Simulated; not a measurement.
# SrCa3: single points about a listed cell

Each case is one self-consistent run.

Method: DFT PBEsol, scalar-relativistic, plane waves, PAW.

## Step 1: The structure to begin with

The structure is cubic, space group Pm-3m (No. 221). Conventional cell: a = 5.717 Å, b = 5.717 Å, c = 5.717 Å, α = 90.00°, β = 90.00°, γ = 90.00°. Around Sr (site symmetry m-3m) lie 12 Ca at 4.04 Å. Around Ca (site symmetry 4/mmm) lie 8 Ca at 4.04 Å and 4 Sr at 4.04 Å.

Structure file:

```cif
data_structure
_symmetry_space_group_name_H-M 'Pm-3m'
_symmetry_Int_Tables_number 221
_cell_length_a 5.7168
_cell_length_b 5.7168
_cell_length_c 5.7168
_cell_angle_alpha 90.000
_cell_angle_beta 90.000
_cell_angle_gamma 90.000
_cell_volume 186.83
loop_
_atom_site_label
_atom_site_type_symbol
_atom_site_symmetry_multiplicity
_atom_site_Wyckoff_symbol
_atom_site_fract_x
_atom_site_fract_y
_atom_site_fract_z
_atom_site_occupancy
Sr1 Sr 1 a 0.00000 0.00000 0.00000 1
Ca1 Ca 3 c 0.00000 0.50000 0.50000 1
```

The structure comes from the Materials Project (structure only).

## Step 2: A distortion of lower symmetry

Against the listed cell: strain xx, yy, zz, yz, xz, xy = -1.0, -4.0, -4.0, +0.0, +0.0, +0.0 %; atoms moved by 0.10 Å root mean square, at most 0.14 Å.

Input file input.yaml:

```yaml
crystal:
  lattice:
    - [5.6596552767, 0.0, 0.0]
    - [0.0, 5.4881523037, 0.0]
    - [0.0, 0.0, 5.4881523037]
  atoms:
    - { symbol: Sr, position: [0.0, 0.0, 0.0] }
    - { symbol: Ca, position: [0.0, 0.5, 0.5] }
    - { symbol: Ca, position: [0.4752619992, 0.0, 0.5] }
    - { symbol: Ca, position: [0.5247380008, 0.5, 0.0] }
basis:
  ecutwfc: 420
kpoints:
  mp_grid: { grid: [8, 8, 8] }
hamiltonian:
  xc: pbesol
scf:
  occupations: { method: gaussian, width: 0.1 }
output:
  forces: true
  stress: true
  eigenvalues: true
  populations: true
```

Standard output, shortened:

```text
Warning: RAYON_NUM_THREADS=1 ignored (pool sized by the plan → 1); use --threads N
[...]
Pseudopotentials: kind: paw
Pseudopotential: Sr, paw, valence charge 10, recommended cutoff 420 eV (normal), Sr.paw
Pseudopotential: Ca, paw, valence charge 10, recommended cutoff 420 eV (normal), Ca.paw
Functional definition: PBEsol
[...]
Crystal: 4 atoms, lattice volume = 170.468 Å³
Basis set: ecut = 420 eV, 3319 PW (Γ), exchange–correlation on 80×80×80 points (8 copies of the dense FFT grid, shifted against one another)
Bands: 24, of which v1, the nominal top of the filled ones, is band 20 counted from 1 (19 counted from 0)
Symmetry: 8 space group operations
Space group: P-4m2 (ITA 115), of the structure as read, at distance tolerance 5.5e-5 Å
k-points: 75 of 512 (time reversal used)
[...]
SCF iter   1: F=—  HF=-8873.319877 eV  |F-HF|=—  |Δ(HF+E_count)|=         —  Δρ=2.12e-3  dr2=8.56e-3  ethr=1.77e-3  ⟨swp⟩=9.1  Hψ=21383  notcnv=0
[...]
SCF iter   6: F=-8873.319937 eV  HF=-8873.319937 eV  |F-HF|=3.24e-8  |Δ(HF+E_count)|=   1.22e-7  Δρ=3.65e-6  dr2=5.76e-8  ethr=2.50e-10  ⟨swp⟩=9.9  Hψ=11855  notcnv=0
[...]
SCF converged after 6 iterations
Free energy (F): -8873.319937 eV
[...]
E sigma→0 (E₀):  -8873.304094 eV
Entropy (-TS):   -0.031687 eV (-7.922 meV/atom)
Fermi energy:    5.351323 eV
[...]
--- Forces (eV/Å), atoms counted from 1 ---
  atom   1  Sr    -0.00000000    -0.00000000     0.00000000
  atom   2  Ca     0.00000000     0.00000000     0.00000000
  atom   3  Ca     0.34345351    -0.00000000     0.00000000
  atom   4  Ca    -0.34345351     0.00000000     0.00000000
[...]
--- Stress (GPa, compression-positive) ---
        0.165535       0.000000       0.000000
        0.000000       0.350269       0.000000
        0.000000       0.000000       0.350269
  P = ⅓ Tr σ = 0.2887 GPa (2.887 kbar)
--- Band table (eV; the first three rows and the last of 75) ---
[...]
--- Löwdin populations: 4 sites ---
  site symbol       q [e]
     0     Sr      9.4859
     1     Ca      9.5149
     2     Ca      9.5131
     3     Ca      9.5131
  spilling = 0.049325 (of n_electrons = 40.000000)
```

It took 80 s on 1 thread of an Arm CPU, shared host; peak memory 0.59 GiB.

Per atom:

```csv
atom,Löwdin electrons
Sr1,9.49
Ca2,9.51
Ca3,9.51
Ca4,9.51
```

The Löwdin counts miss 1.97 of the 40 electrons, which the atomic orbitals do not span, so they are no charges.

## Step 3: A change within the space group

The change: strain xx, yy, zz, yz, xz, xy = +3.6, +3.6, +3.6, +0.0, +0.0, +0.0 %.

Input file input.yaml:

```yaml
crystal:
  lattice:
    - [5.9199967897, 0.0, 0.0]
    - [0.0, 5.9199967897, 0.0]
    - [0.0, 0.0, 5.9199967897]
  atoms:
    - { symbol: Sr, position: [0.0, 0.0, 0.0] }
    - { symbol: Ca, position: [0.0, 0.5, 0.5] }
    - { symbol: Ca, position: [0.5, 0.0, 0.5] }
    - { symbol: Ca, position: [0.5, 0.5, 0.0] }
basis:
  ecutwfc: 420
kpoints:
  mp_grid: { grid: [8, 8, 8] }
hamiltonian:
  xc: pbesol
scf:
  occupations: { method: gaussian, width: 0.1 }
output:
  forces: true
  stress: true
  eigenvalues: true
```

Standard output, shortened:

```text
Warning: RAYON_NUM_THREADS=1 ignored (pool sized by the plan → 1); use --threads N
[...]
Pseudopotentials: kind: paw
Pseudopotential: Sr, paw, valence charge 10, recommended cutoff 420 eV (normal), Sr.paw
Pseudopotential: Ca, paw, valence charge 10, recommended cutoff 420 eV (normal), Ca.paw
Functional definition: PBEsol
[...]
Crystal: 4 atoms, lattice volume = 207.474 Å³
Basis set: ecut = 420 eV, 3959 PW (Γ), exchange–correlation on 80×80×80 points (8 copies of the dense FFT grid, shifted against one another)
Bands: 24, of which v1, the nominal top of the filled ones, is band 20 counted from 1 (19 counted from 0)
Symmetry: 48 space group operations
Space group: Pm-3m (ITA 221), of the structure as read, at distance tolerance 5.9e-5 Å
k-points: 35 of 512
[...]
SCF iter   1: F=—  HF=-8873.107505 eV  |F-HF|=—  |Δ(HF+E_count)|=         —  Δρ=2.03e-3  dr2=1.46e-2  ethr=1.77e-3  ⟨swp⟩=10.1  Hψ=10280  notcnv=0
[...]
SCF iter   7: F=-8873.104843 eV  HF=-8873.104843 eV  |F-HF|=2.20e-9  |Δ(HF+E_count)|=   3.05e-8  Δρ=8.54e-7  dr2=4.17e-9  ethr=2.50e-10  ⟨swp⟩=12.1  Hψ=5191  notcnv=0
[...]
SCF converged after 7 iterations
Free energy (F): -8873.104843 eV
[...]
E sigma→0 (E₀):  -8873.087653 eV
Entropy (-TS):   -0.034380 eV (-8.595 meV/atom)
Fermi energy:    4.026907 eV
[...]
--- Forces (eV/Å), atoms counted from 1 ---
  atom   1  Sr    -0.00000000    -0.00000000    -0.00000000
  atom   2  Ca     0.00000000     0.00000000    -0.00000000
  atom   3  Ca     0.00000000    -0.00000000     0.00000000
  atom   4  Ca     0.00000000    -0.00000000    -0.00000000
[...]
--- Stress (GPa, compression-positive) ---
       -2.175489      -0.000000       0.000000
       -0.000000      -2.175489       0.000000
        0.000000       0.000000      -2.175489
  P = ⅓ Tr σ = -2.1755 GPa (-21.755 kbar)
--- Band table (eV; the first three rows and the last of 35) ---
[...]
```

It took 25 s on 1 thread of an Arm CPU, shared host; peak memory 0.52 GiB.

## Step 4: A change within the space group

Against the listed cell: strain xx, yy, zz, yz, xz, xy = -2.7, -2.7, -2.7, +0.0, +0.0, +0.0 %.

Edit input.yaml of step 3 so:

```diff
@@ -2,5 +2,5 @@
   lattice:
-    - [5.9199967897, 0.0, 0.0]
-    - [0.0, 5.9199967897, 0.0]
-    - [0.0, 0.0, 5.9199967897]
+    - [5.5622987557, 0.0, 0.0]
+    - [0.0, 5.5622987557, 0.0]
+    - [0.0, 0.0, 5.5622987557]
   atoms:
```

Standard output, shortened:

```text
Warning: RAYON_NUM_THREADS=1 ignored (pool sized by the plan → 1); use --threads N
[...]
Pseudopotentials: kind: paw
Pseudopotential: Sr, paw, valence charge 10, recommended cutoff 420 eV (normal), Sr.paw
Pseudopotential: Ca, paw, valence charge 10, recommended cutoff 420 eV (normal), Ca.paw
Functional definition: PBEsol
[...]
Crystal: 4 atoms, lattice volume = 172.093 Å³
Basis set: ecut = 420 eV, 3407 PW (Γ), exchange–correlation on 80×80×80 points (8 copies of the dense FFT grid, shifted against one another)
Bands: 24, of which v1, the nominal top of the filled ones, is band 20 counted from 1 (19 counted from 0)
Symmetry: 48 space group operations
Space group: Pm-3m (ITA 221), of the structure as read, at distance tolerance 5.6e-5 Å
k-points: 35 of 512
[...]
SCF iter   1: F=—  HF=-8873.371266 eV  |F-HF|=—  |Δ(HF+E_count)|=         —  Δρ=2.05e-3  dr2=7.87e-3  ethr=1.77e-3  ⟨swp⟩=9.6  Hψ=10122  notcnv=0
[...]
SCF iter   6: F=-8873.371493 eV  HF=-8873.371493 eV  |F-HF|=2.50e-8  |Δ(HF+E_count)|=   8.89e-8  Δρ=3.21e-6  dr2=4.79e-8  ethr=2.50e-10  ⟨swp⟩=11.2  Hψ=5204  notcnv=0
[...]
SCF converged after 6 iterations
Free energy (F): -8873.371493 eV
[...]
E sigma→0 (E₀):  -8873.355133 eV
Entropy (-TS):   -0.032721 eV (-8.180 meV/atom)
Fermi energy:    5.283382 eV
[...]
--- Forces (eV/Å), atoms counted from 1 ---
  atom   1  Sr    -0.00000000     0.00000000     0.00000000
  atom   2  Ca     0.00000000     0.00000000     0.00000000
  atom   3  Ca    -0.00000000    -0.00000000    -0.00000000
  atom   4  Ca     0.00000000     0.00000000     0.00000000
[...]
--- Stress (GPa, compression-positive) ---
        0.080717       0.000000       0.000000
       -0.000000       0.080717       0.000000
       -0.000000       0.000000       0.080717
  P = ⅓ Tr σ = 0.0807 GPa (0.807 kbar)
--- Band table (eV; the first three rows and the last of 35) ---
[...]
```

Wall time 20 s (1 thread of an Arm CPU, shared host); peak memory 0.5 GiB.

## Step 5: A change within a subgroup

Against the listed cell: strain xx, yy, zz, yz, xz, xy = +2.9, -6.1, -6.1, +0.0, +0.0, +0.0 %; atoms moved by 0.10 Å root mean square, at most 0.14 Å.

Input file input.yaml:

```yaml
crystal:
  lattice:
    - [5.884552842, 0.0, 0.0]
    - [0.0, 5.3700439229, 0.0]
    - [0.0, 0.0, 5.3700439229]
  atoms:
    - { symbol: Sr, position: [0.0, 0.0, 0.0] }
    - { symbol: Ca, position: [0.0, 0.5, 0.5] }
    - { symbol: Ca, position: [0.4752619992, 0.0, 0.5] }
    - { symbol: Ca, position: [0.5247380008, 0.5, 0.0] }
basis:
  ecutwfc: 420
kpoints:
  mp_grid: { grid: [6, 8, 8] }
hamiltonian:
  xc: pbesol
scf:
  occupations: { method: gaussian, width: 0.1 }
output:
  forces: true
  stress: true
  eigenvalues: true
```

Standard output, shortened:

```text
Warning: RAYON_NUM_THREADS=1 ignored (pool sized by the plan → 1); use --threads N
[...]
Pseudopotentials: kind: paw
Pseudopotential: Sr, paw, valence charge 10, recommended cutoff 420 eV (normal), Sr.paw
Pseudopotential: Ca, paw, valence charge 10, recommended cutoff 420 eV (normal), Ca.paw
Functional definition: PBEsol
[...]
Crystal: 4 atoms, lattice volume = 169.695 Å³
Basis set: ecut = 420 eV, 3307 PW (Γ), exchange–correlation on 80×72×72 points (8 copies of the dense FFT grid, shifted against one another)
Bands: 24, of which v1, the nominal top of the filled ones, is band 20 counted from 1 (19 counted from 0)
Symmetry: 8 space group operations
Space group: P-4m2 (ITA 115), of the structure as read, at distance tolerance 5.5e-5 Å
k-points: 60 of 384 (time reversal used)
[...]
SCF iter   1: F=—  HF=-8873.301313 eV  |F-HF|=—  |Δ(HF+E_count)|=         —  Δρ=2.30e-3  dr2=1.11e-2  ethr=1.77e-3  ⟨swp⟩=9.1  Hψ=17173  notcnv=0
[...]
SCF iter   7: F=-8873.300533 eV  HF=-8873.300533 eV  |F-HF|=9.29e-9  |Δ(HF+E_count)|=   1.61e-8  Δρ=1.72e-6  dr2=1.36e-8  ethr=2.50e-10  ⟨swp⟩=11.2  Hψ=8503  notcnv=0
[...]
SCF converged after 7 iterations
Free energy (F): -8873.300533 eV
[...]
E sigma→0 (E₀):  -8873.286928 eV
Entropy (-TS):   -0.027210 eV (-6.802 meV/atom)
Fermi energy:    5.388089 eV
[...]
--- Forces (eV/Å), atoms counted from 1 ---
  atom   1  Sr    -0.00000000    -0.00000000     0.00000000
  atom   2  Ca     0.00000000     0.00000000     0.00000000
  atom   3  Ca     0.32511423    -0.00000000     0.00000000
  atom   4  Ca    -0.32511423     0.00000000     0.00000000
[...]
--- Stress (GPa, compression-positive) ---
       -0.236921       0.000000       0.000000
        0.000000       0.636589       0.000000
        0.000000       0.000000       0.636589
  P = ⅓ Tr σ = 0.3454 GPa (3.454 kbar)
--- Band table (eV; the first three rows and the last of 60) ---
[...]
```

Run time: 50 s. Hardware: 1 thread of an Arm CPU, shared host; peak memory 0.54 GiB.

## Step 6: A distortion that keeps the symmetry

The change: strain xx, yy, zz, yz, xz, xy = +2.0, +2.0, +2.0, +0.0, +0.0, +0.0 %.

Input file input.yaml:

```yaml
crystal:
  lattice:
    - [5.8313297527, 0.0, 0.0]
    - [0.0, 5.8313297527, 0.0]
    - [0.0, 0.0, 5.8313297527]
  atoms:
    - { symbol: Sr, position: [0.0, 0.0, 0.0] }
    - { symbol: Ca, position: [0.0, 0.5, 0.5] }
    - { symbol: Ca, position: [0.5, 0.0, 0.5] }
    - { symbol: Ca, position: [0.5, 0.5, 0.0] }
basis:
  ecutwfc: 420
kpoints:
  mp_grid: { grid: [8, 8, 8] }
hamiltonian:
  xc: pbesol
scf:
  occupations: { method: gaussian, width: 0.1 }
output:
  forces: true
  stress: true
  eigenvalues: true
```

Standard output, shortened:

```text
Warning: RAYON_NUM_THREADS=1 ignored (pool sized by the plan → 1); use --threads N
[...]
Pseudopotentials: kind: paw
Pseudopotential: Sr, paw, valence charge 10, recommended cutoff 420 eV (normal), Sr.paw
Pseudopotential: Ca, paw, valence charge 10, recommended cutoff 420 eV (normal), Ca.paw
Functional definition: PBEsol
[...]
Crystal: 4 atoms, lattice volume = 198.291 Å³
Basis set: ecut = 420 eV, 3887 PW (Γ), exchange–correlation on 80×80×80 points (8 copies of the dense FFT grid, shifted against one another)
Bands: 24, of which v1, the nominal top of the filled ones, is band 20 counted from 1 (19 counted from 0)
Symmetry: 48 space group operations
Space group: Pm-3m (ITA 221), of the structure as read, at distance tolerance 5.8e-5 Å
k-points: 35 of 512
[...]
SCF iter   1: F=—  HF=-8873.220279 eV  |F-HF|=—  |Δ(HF+E_count)|=         —  Δρ=2.08e-3  dr2=1.38e-2  ethr=1.77e-3  ⟨swp⟩=10.0  Hψ=10263  notcnv=0
[...]
SCF iter   7: F=-8873.218173 eV  HF=-8873.218173 eV  |F-HF|=2.27e-9  |Δ(HF+E_count)|=   2.43e-8  Δρ=8.92e-7  dr2=3.85e-9  ethr=2.50e-10  ⟨swp⟩=11.7  Hψ=4940  notcnv=0
[...]
SCF converged after 7 iterations
Free energy (F): -8873.218173 eV
[...]
E sigma→0 (E₀):  -8873.201032 eV
Entropy (-TS):   -0.034282 eV (-8.570 meV/atom)
Fermi energy:    4.310584 eV
[...]
--- Forces (eV/Å), atoms counted from 1 ---
  atom   1  Sr    -0.00000000     0.00000000     0.00000000
  atom   2  Ca     0.00000000     0.00000000     0.00000000
  atom   3  Ca     0.00000000    -0.00000000     0.00000000
  atom   4  Ca     0.00000000     0.00000000    -0.00000000
[...]
--- Stress (GPa, compression-positive) ---
       -1.762919       0.000000       0.000000
       -0.000000      -1.762919       0.000000
        0.000000       0.000000      -1.762919
  P = ⅓ Tr σ = -1.7629 GPa (-17.629 kbar)
--- Band table (eV; the first three rows and the last of 35) ---
[...]
```

Wall time 23 s (1 thread of an Arm CPU, shared host); peak memory 0.51 GiB.

## Step 7: A change within the space group

What differs from the listed cell: strain xx, yy, zz, yz, xz, xy = -2.8, -2.8, -2.8, +0.0, +0.0, +0.0 %.

Edit input.yaml of step 6 so:

```diff
@@ -2,5 +2,5 @@
   lattice:
-    - [5.8313297527, 0.0, 0.0]
-    - [0.0, 5.8313297527, 0.0]
-    - [0.0, 0.0, 5.8313297527]
+    - [5.5580111814, 0.0, 0.0]
+    - [0.0, 5.5580111814, 0.0]
+    - [0.0, 0.0, 5.5580111814]
   atoms:
@@ -22 +22,2 @@
   eigenvalues: true
+  populations: true
```

Standard output, shortened:

```text
Warning: RAYON_NUM_THREADS=1 ignored (pool sized by the plan → 1); use --threads N
[...]
Pseudopotentials: kind: paw
Pseudopotential: Sr, paw, valence charge 10, recommended cutoff 420 eV (normal), Sr.paw
Pseudopotential: Ca, paw, valence charge 10, recommended cutoff 420 eV (normal), Ca.paw
Functional definition: PBEsol
[...]
Crystal: 4 atoms, lattice volume = 171.695 Å³
Basis set: ecut = 420 eV, 3407 PW (Γ), exchange–correlation on 80×80×80 points (8 copies of the dense FFT grid, shifted against one another)
Bands: 24, of which v1, the nominal top of the filled ones, is band 20 counted from 1 (19 counted from 0)
Symmetry: 48 space group operations
Space group: Pm-3m (ITA 221), of the structure as read, at distance tolerance 5.6e-5 Å
k-points: 35 of 512
[...]
SCF iter   1: F=—  HF=-8873.370993 eV  |F-HF|=—  |Δ(HF+E_count)|=         —  Δρ=2.05e-3  dr2=7.83e-3  ethr=1.77e-3  ⟨swp⟩=9.5  Hψ=10096  notcnv=0
[...]
SCF converged after 6 iterations
Free energy (F): -8873.371244 eV
[...]
E sigma→0 (E₀):  -8873.354915 eV
Entropy (-TS):   -0.032659 eV (-8.165 meV/atom)
Fermi energy:    5.300388 eV
[...]
--- Forces (eV/Å), atoms counted from 1 ---
  atom   1  Sr    -0.00000000     0.00000000     0.00000000
  atom   2  Ca     0.00000000     0.00000000     0.00000000
  atom   3  Ca    -0.00000000    -0.00000000     0.00000000
  atom   4  Ca    -0.00000000     0.00000000     0.00000000
[...]
--- Stress (GPa, compression-positive) ---
        0.118653      -0.000000       0.000000
        0.000000       0.118653       0.000000
        0.000000       0.000000       0.118653
  P = ⅓ Tr σ = 0.1187 GPa (1.187 kbar)
--- Band table (eV; the first three rows and the last of 35) ---
[...]
--- Löwdin populations: 4 sites ---
  site symbol       q [e]
     0     Sr      9.4872
     1     Ca      9.5152
     2     Ca      9.5152
     3     Ca      9.5152
  spilling = 0.049182 (of n_electrons = 40.000000)
```

Run time: 23 s. Hardware: 1 thread of an Arm CPU, shared host; peak memory 0.49 GiB.

Site by site:

```csv
atom,Löwdin electrons
Sr1,9.49
Ca2,9.52
Ca3,9.52
Ca4,9.52
```

The Löwdin counts miss 1.97 of the 40 electrons, which the atomic orbitals do not span, so they are no charges.

## Step 8: A change within the space group

The change: strain xx, yy, zz, yz, xz, xy = -2.6, -2.6, -2.6, +0.0, +0.0, +0.0 %.

Edit input.yaml of step 7 so:

```diff
@@ -2,5 +2,5 @@
   lattice:
-    - [5.5580111814, 0.0, 0.0]
-    - [0.0, 5.5580111814, 0.0]
-    - [0.0, 0.0, 5.5580111814]
+    - [5.5671580066, 0.0, 0.0]
+    - [0.0, 5.5671580066, 0.0]
+    - [0.0, 0.0, 5.5671580066]
   atoms:
@@ -22,2 +22 @@
   eigenvalues: true
-  populations: true
```

Standard output, shortened:

```text
Warning: RAYON_NUM_THREADS=1 ignored (pool sized by the plan → 1); use --threads N
[...]
Pseudopotentials: kind: paw
Pseudopotential: Sr, paw, valence charge 10, recommended cutoff 420 eV (normal), Sr.paw
Pseudopotential: Ca, paw, valence charge 10, recommended cutoff 420 eV (normal), Ca.paw
Functional definition: PBEsol
[...]
Crystal: 4 atoms, lattice volume = 172.544 Å³
Basis set: ecut = 420 eV, 3407 PW (Γ), exchange–correlation on 80×80×80 points (8 copies of the dense FFT grid, shifted against one another)
Bands: 24, of which v1, the nominal top of the filled ones, is band 20 counted from 1 (19 counted from 0)
Symmetry: 48 space group operations
Space group: Pm-3m (ITA 221), of the structure as read, at distance tolerance 5.6e-5 Å
k-points: 35 of 512
[...]
SCF iter   1: F=—  HF=-8873.371458 eV  |F-HF|=—  |Δ(HF+E_count)|=         —  Δρ=2.04e-3  dr2=7.90e-3  ethr=1.77e-3  ⟨swp⟩=9.6  Hψ=10118  notcnv=0
[...]
SCF iter   6: F=-8873.371660 eV  HF=-8873.371660 eV  |F-HF|=2.57e-8  |Δ(HF+E_count)|=   8.92e-8  Δρ=3.22e-6  dr2=4.88e-8  ethr=2.50e-10  ⟨swp⟩=11.4  Hψ=5254  notcnv=0
[...]
SCF converged after 6 iterations
Free energy (F): -8873.371660 eV
[...]
E sigma→0 (E₀):  -8873.355266 eV
Entropy (-TS):   -0.032788 eV (-8.197 meV/atom)
Fermi energy:    5.264169 eV
[...]
--- Forces (eV/Å), atoms counted from 1 ---
  atom   1  Sr    -0.00000000     0.00000000     0.00000000
  atom   2  Ca     0.00000000     0.00000000     0.00000000
  atom   3  Ca     0.00000000    -0.00000000    -0.00000000
  atom   4  Ca     0.00000000    -0.00000000     0.00000000
[...]
--- Stress (GPa, compression-positive) ---
        0.038108      -0.000000      -0.000000
       -0.000000       0.038108       0.000000
        0.000000       0.000000       0.038108
  P = ⅓ Tr σ = 0.0381 GPa (0.381 kbar)
--- Band table (eV; the first three rows and the last of 35) ---
[...]
```

Wall time 20 s (1 thread of an Arm CPU, shared host); peak memory 0.5 GiB.

## Step 9: Summary of results

| step | case | energy (meV/atom) | pressure (GPa) | largest force (eV/Å) | gap on the mesh (eV) |
| --- | --- | --- | --- | --- | --- |
| 2 | a distortion of lower symmetry | +0.0 | 0.3 | 0.34 | 0.00 |
| 3 | a change within the space group | +54.1 | -2.2 | 0.00 | 0.00 |
| 4 | a change within the space group | -12.8 | 0.1 | 0.00 | 0.00 |
| 5 | a change within a subgroup | +4.3* | 0.3 | 0.33 | 0.00 |
| 6 | a distortion that keeps the symmetry | +25.8 | -1.8 | 0.00 | 0.00 |
| 7 | a change within the space group | -12.7 | 0.1 | 0.00 | 0.00 |
| 8 | a change within the space group | -12.8 | 0.0 | 0.00 | 0.00 |

Energies are counted from step 2, with the smearing taken to zero; a star marks another k mesh, which can shift energies by itself, so starred rows don't rank against the others. A gap of 0.00 means none on the mesh at this level.

**Reading.** Among the distorted cells of the listed formula and level the largest force, 0.34 eV/Å, comes in step 2, shared by 2 atoms. The pressure is 0.3 GPa in the smallest cell and -2.2 GPa in the largest; between them shape and moved atoms count too. The distorted cells of the listed formula and level show no gap on the mesh.
